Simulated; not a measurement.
# Bi4Te3 (R-3m): relaxation of cell and ions from a Python script

What cell does Bi4Te3 (R-3m) relax to? A script is to give a relaxation of cell and ions; the system is Bi4Te3 (R-3m).

Program: an electronic-structure code through its Python package. Level of theory: DFT PBE, plane waves, PAW. These are calculated values, not measurements.

## 1. The structure

Symmetry: R-3m, No. 166, trigonal system. The conventional cell has a = 4.451 Å, b = 4.451 Å, c = 41.888 Å, α = 90.00°, β = 90.00°, γ = 120.00°. Bi (site symmetry 3m) is surrounded by 6 Te at 3.12 to 3.33 Å. Bi (site symmetry 3m) is surrounded by 3 Bi at 3.10 Å and 3 Te at 3.40 Å. Te (site symmetry -3m) has 6 Bi at 3.33 Å in its first shell of neighbours. Te (site symmetry 3m) is surrounded by 6 Bi at 3.12 to 3.40 Å.

Input file bi4te3.vasp:

```text
Bi4Te3
1.0
   2.22550000    1.28489302   13.96266667
  -2.22550000    1.28489302   13.96266667
   0.00000000   -2.56978605   13.96266667
Bi Te
4 3
Direct
   0.71716667    0.71716667    0.71716667
   0.28283333    0.28283333    0.28283333
   0.14600000    0.14600000    0.14600000
   0.85400000    0.85400000    0.85400000
   0.00000000    0.00000000    0.00000000
   0.42603333    0.42603333    0.42603333
   0.57396667    0.57396667    0.57396667
```

## 2. The code

File bi4te3.py:

```python
"""Cell relaxation of Bi4Te3."""

import dft as az
from ase import Atoms
from ase.io import read
from ase.io import write
from ase.neighborlist import neighbor_list
import matplotlib.pyplot as plt
import numpy as np

def edges_and_angles(cell):
    cell = np.asarray(cell)
    a, b, c = np.linalg.norm(cell, axis=1)
    cosines = cell[1] @ cell[2] / (b * c), cell[0] @ cell[2] / (a * c), cell[0] @ cell[1] / (a * b)
    return (a, b, c, *np.degrees(np.arccos(cosines)))


def main() -> None:
    atoms = read("bi4te3.vasp", format="vasp")
    xtal = az.Crystal.from_ase(atoms)

    # only the volume may change
    job = (
        xtal.calculation()
        .functional("pbe")
        .pseudopotentials("paw")
        .basis(510)
        .kpoints(6, 6, 6)
        .occupations("Fixed")
        .relax(max_steps=40, fix_cell=["shape"])
    )
    steps = []


    def follow(event):
        if event["event"] != "relax_step":
            return
        row = event["data"]
        steps.append(row)
        print(f"step {row['step']:3d}  E = {row['lagrangian_ev']:.5f} eV  largest force component = {row['allowed_force_max_ev_ang']:.4f} eV/A  P = {row['pressure_gpa']:.3f} GPa")


    res = job.session().plan(threads=1).execute(on_event=follow)
    rep = res.report

    first, last = steps[0], steps[-1]
    symbols = [site.symbol for site in res.lattice.sites]
    print(f"energy gained {first['lagrangian_ev'] - last['lagrangian_ev']:.4f} eV in {len(steps) - 1} steps")
    for label, vectors in (("before", first["cell_ang"]), ("after", res.lattice.cell_ang)):
        print(label, "a b c (A) {:.4f} {:.4f} {:.4f}  angles {:.2f} {:.2f} {:.2f}".format(*edges_and_angles(vectors)), f" V = {abs(np.linalg.det(vectors)):.3f} A^3")
    print("final stress xx yy zz (GPa, compression positive):", np.round(np.diag(rep["stress_gpa"]), 3) + 0.0)

    final = Atoms(symbols, positions=last["positions_ang"], cell=res.lattice.cell_ang, pbc=True)
    i, j, d = neighbor_list("ijd", final, 4.5)
    print("neighbours within 1.1 times the shortest distance of each atom (A)")
    for atom in range(len(final)):
        near = [m for m in np.argsort(d) if i[m] == atom]
        shell = [m for m in near if d[m] < 1.1 * d[near[0]]]
        print(f"{symbols[atom]}{atom} ({len(shell)}):", ", ".join(f"{symbols[j[m]]} {d[m]:.3f}" for m in shell))

    change = np.array(last["positions_ang"]) @ np.linalg.inv(last["cell_ang"]) - np.array(first["positions_ang"]) @ np.linalg.inv(first["cell_ang"])
    moved = np.linalg.norm(change @ np.array(last["cell_ang"]), axis=1)
    print("displacement within the cell, strain taken out (A):", " ".join(f"{s}:{d:.3f}" for s, d in zip(symbols, moved)))

    fig, (top, bottom) = plt.subplots(2, 1, sharex=True, figsize=(4.5, 4))
    top.plot([s["lagrangian_ev"] - last["lagrangian_ev"] for s in steps], "o-")
    top.set_ylabel("E - E(final) (eV)")
    bottom.semilogy([max(s["allowed_force_max_ev_ang"], 1e-6) for s in steps], "s-")
    bottom.set(xlabel="step", ylabel="largest force (eV/A)")
    fig.tight_layout()
    fig.savefig("relax.png", dpi=100)

    print("atom   start x y z (A)              end x y z (A)")
    for symbol, a, b in zip(symbols, first["positions_ang"], last["positions_ang"]):
        print(f"{symbol:3s}", " ".join(f"{v:8.4f}" for v in a), "  ", " ".join(f"{v:8.4f}" for v in b))

    energy = rep["free_energy_ev"]
    print("F of the Bi4Te3 cell: {:.6f} eV = {:.6f} Ry = {:.6f} Ha".format(energy, energy / 13.605693, energy / 27.211386))
    print("Fermi level {:.4f} eV, {} k-points, {} symmetry operations".format(rep["fermi_energy_ev"], rep["n_kpoints"], rep["n_symmetry_ops"]))

    image = Atoms([s.symbol for s in res.lattice.sites], positions=[s.position_ang for s in res.lattice.sites], cell=res.lattice.cell_ang, pbc=True)
    write("final.extxyz", image)


if __name__ == "__main__":
    main()
```

## 3. The input behind the calls

The package turns the script's settings into the engine's input:

```yaml
crystal:
  lattice:
    - [2.2255, 1.28489302, 13.96266667]
    - [-2.2255, 1.28489302, 13.96266667]
    - [0.0, -2.56978605, 13.96266667]
  atoms:
    - { symbol: Bi, position: [0.71716667, 0.71716667, 0.71716667] }
    - { symbol: Bi, position: [0.28283333, 0.28283333, 0.28283333] }
    - { symbol: Bi, position: [0.146, 0.14599999999999996, 0.146] }
    - { symbol: Bi, position: [0.854, 0.8540000000000001, 0.8540000000000001] }
    - { symbol: Te, position: [0.0, 0.0, 0.0] }
    - { symbol: Te, position: [0.42603333, 0.42603333, 0.42603333] }
    - { symbol: Te, position: [0.57396667, 0.57396667, 0.57396667] }
basis:
  ecutwfc: 510.0
kpoints:
  mp_grid:
    grid: [6, 6, 6]
hamiltonian:
  xc: pbe
  pseudopotentials:
    kind: paw
scf:
  occupations:
    method: fixed
relax:
  max_steps: 40
  cell:
    fix: [shape]
```

## 4. Launch

Started as:

```
python bi4te3.py
```

The program printed:

```text
step   1  E = -70527.13780 eV  largest force component = 0.4163 eV/A  P = 0.964 GPa
step   2  E = -70527.28996 eV  largest force component = 0.2264 eV/A  P = 0.006 GPa
step   3  E = -70527.30394 eV  largest force component = 0.1210 eV/A  P = 0.201 GPa
step   4  E = -70527.30663 eV  largest force component = 0.0080 eV/A  P = 0.012 GPa
step   5  E = -70527.30702 eV  largest force component = 0.0081 eV/A  P = 0.016 GPa
energy gained 0.1692 eV in 4 steps
before a b c (A) 14.1972 14.1972 14.1972  angles 18.04 18.04 18.04  V = 239.560 A^3
after a b c (A) 14.4207 14.4207 14.4207  angles 18.04 18.04 18.04  V = 251.055 A^3
final stress xx yy zz (GPa, compression positive): [-0.057 -0.057  0.16 ]
neighbours within 1.1 times the shortest distance of each atom (A)
Bi0 (6): Te 3.111, Te 3.111, Te 3.111, Te 3.293, Te 3.293, Te 3.293
Bi1 (6): Te 3.111, Te 3.111, Te 3.111, Te 3.293, Te 3.293, Te 3.293
Bi2 (3): Bi 3.090, Bi 3.090, Bi 3.090
Bi3 (3): Bi 3.090, Bi 3.090, Bi 3.090
Te4 (6): Bi 3.293, Bi 3.293, Bi 3.293, Bi 3.293, Bi 3.293, Bi 3.293
Te5 (3): Bi 3.111, Bi 3.111, Bi 3.111
Te6 (3): Bi 3.111, Bi 3.111, Bi 3.111
displacement within the cell, strain taken out (A): Bi:0.141 Bi:0.141 Bi:0.053 Bi:0.053 Te:0.000 Te:0.243 Te:0.243
atom   start x y z (A)              end x y z (A)
Bi    0.0000  -0.0000  30.0407      0.0000  -0.0000  30.3728
Bi    0.0000  -0.0000  11.8473      0.0000  -0.0000  12.1748
Bi    0.0000  -0.0000   6.1156      0.0000  -0.0000   6.2646
Bi   -0.0000  -0.0000  35.7724     -0.0000  -0.0000  36.2829
Te    0.0000   0.0000   0.0000     -0.0000   0.0000  -0.0000
Te    0.0000  -0.0000  17.8457      0.0000  -0.0000  17.8837
Te    0.0000  -0.0000  24.0423      0.0000  -0.0000  24.6638
F of the Bi4Te3 cell: -70527.307018 eV = -5183.661502 Ry = -2591.830751 Ha
Fermi level 8.8961 eV, 32 k-points, 12 symmetry operations
```

It took 2.4 min on 1 thread of Arm Neoverse V1, shared host; peak memory 0.96 GiB.

File final.extxyz afterwards:

```xyz
7
Lattice="2.2605407104760227 1.305123786014534 14.182510197204161 -2.2605407104760227 1.305123786014534 14.182510197204161 4.860395526822524e-18 -2.6102475771077915 14.1825101967368" Properties=species:S:1:pos:R:3 pbc="T T T"
Bi       0.00000000      -0.00000000      30.37276717
Bi       0.00000000      -0.00000000      12.17476342
Bi       0.00000000      -0.00000000       6.26462423
Bi      -0.00000000      -0.00000000      36.28290636
Te      -0.00000000       0.00000000      -0.00000000
Te       0.00000000      -0.00000000      17.88369803
Te       0.00000000      -0.00000000      24.66383256
```

## 5. The run's own record

The report of the run holds:

```tsv
item	value
SCF cycles in all	33
k-points solved	32
plane waves	6581
bands	65
valence electrons	108
free energy (eV)	-70527.30702
Fermi level (eV)	8.896
lowest empty less highest filled level on the mesh, by band count (eV)	0.214
pressure (GPa; positive when compressed)	0.02
```

## 6. How the relaxation went

The steps of the relaxation:

```
step  E - E(step 1) (eV/cell)  largest force component (eV/Å)  pressure (GPa)  volume (Å³)
   1                   0.0000                          0.4163            0.96       239.56
   2                  -0.1522                          0.2264            0.01       248.35
   3                  -0.1661                          0.1210            0.20       250.61
   4                  -0.1688                          0.0080            0.01       251.05
   5                  -0.1692                          0.0081            0.02       251.05
```

Step 1 is the start. Step 5 repeats the geometry before it on a plane-wave basis chosen anew for that cell, so its energy need not be comparable with the rows above.

Lengths and angles in the start's conventional setting:

|  | before | after | change |
| --- | --- | --- | --- |
| a (Å) | 4.451 | 4.521 | +1.6 % |
| b (Å) | 4.451 | 4.521 | +1.6 % |
| c (Å) | 41.888 | 42.548 | +1.6 % |
| volume (Å³/atom) | 34.22 | 35.86 | +4.8 % |
| shortest distance (Å) | 3.099 | 3.090 | -0.3 % |
| space group (0.01 Å) | R-3m | R-3m | same |

The run keeps the 12 symmetry operations of the start, so it could not have lowered the symmetry.

## 7. Results

| quantity | value |
| --- | --- |
| free energy | -70527.3070 eV (-10075.3296 eV/atom) |
| moves of the relaxation | 3 |
| energy gained (ahead of the last change of basis) | 24.1 meV/atom |
| last largest force component | 0.0081 eV/Å |
| relaxed conventional cell | a = 4.521 Å, b = 4.521 Å, c = 42.548 Å, α = 90.00°, β = 90.00°, γ = 120.00° |
| space group at the end | R-3m |

In words: The volume grew by 4.8 % over 3 moves (some cell parameters were held, so the cell is relaxed in part), and the space group stayed R-3m. Caveats:
- Only differences from the Fermi energy are physical; the zero of the scale is a convention.
- Energies along a relaxation are free energies. Rows at an unchanged volume are solved on a plane-wave basis chosen afresh for that cell, so the energy jumps there and such rows are no steps of the walk.
- Edges and angles that the script prints are those of the cell as typed, here a primitive one.
- Spin-orbit coupling, which matters for elements this heavy, is left out.
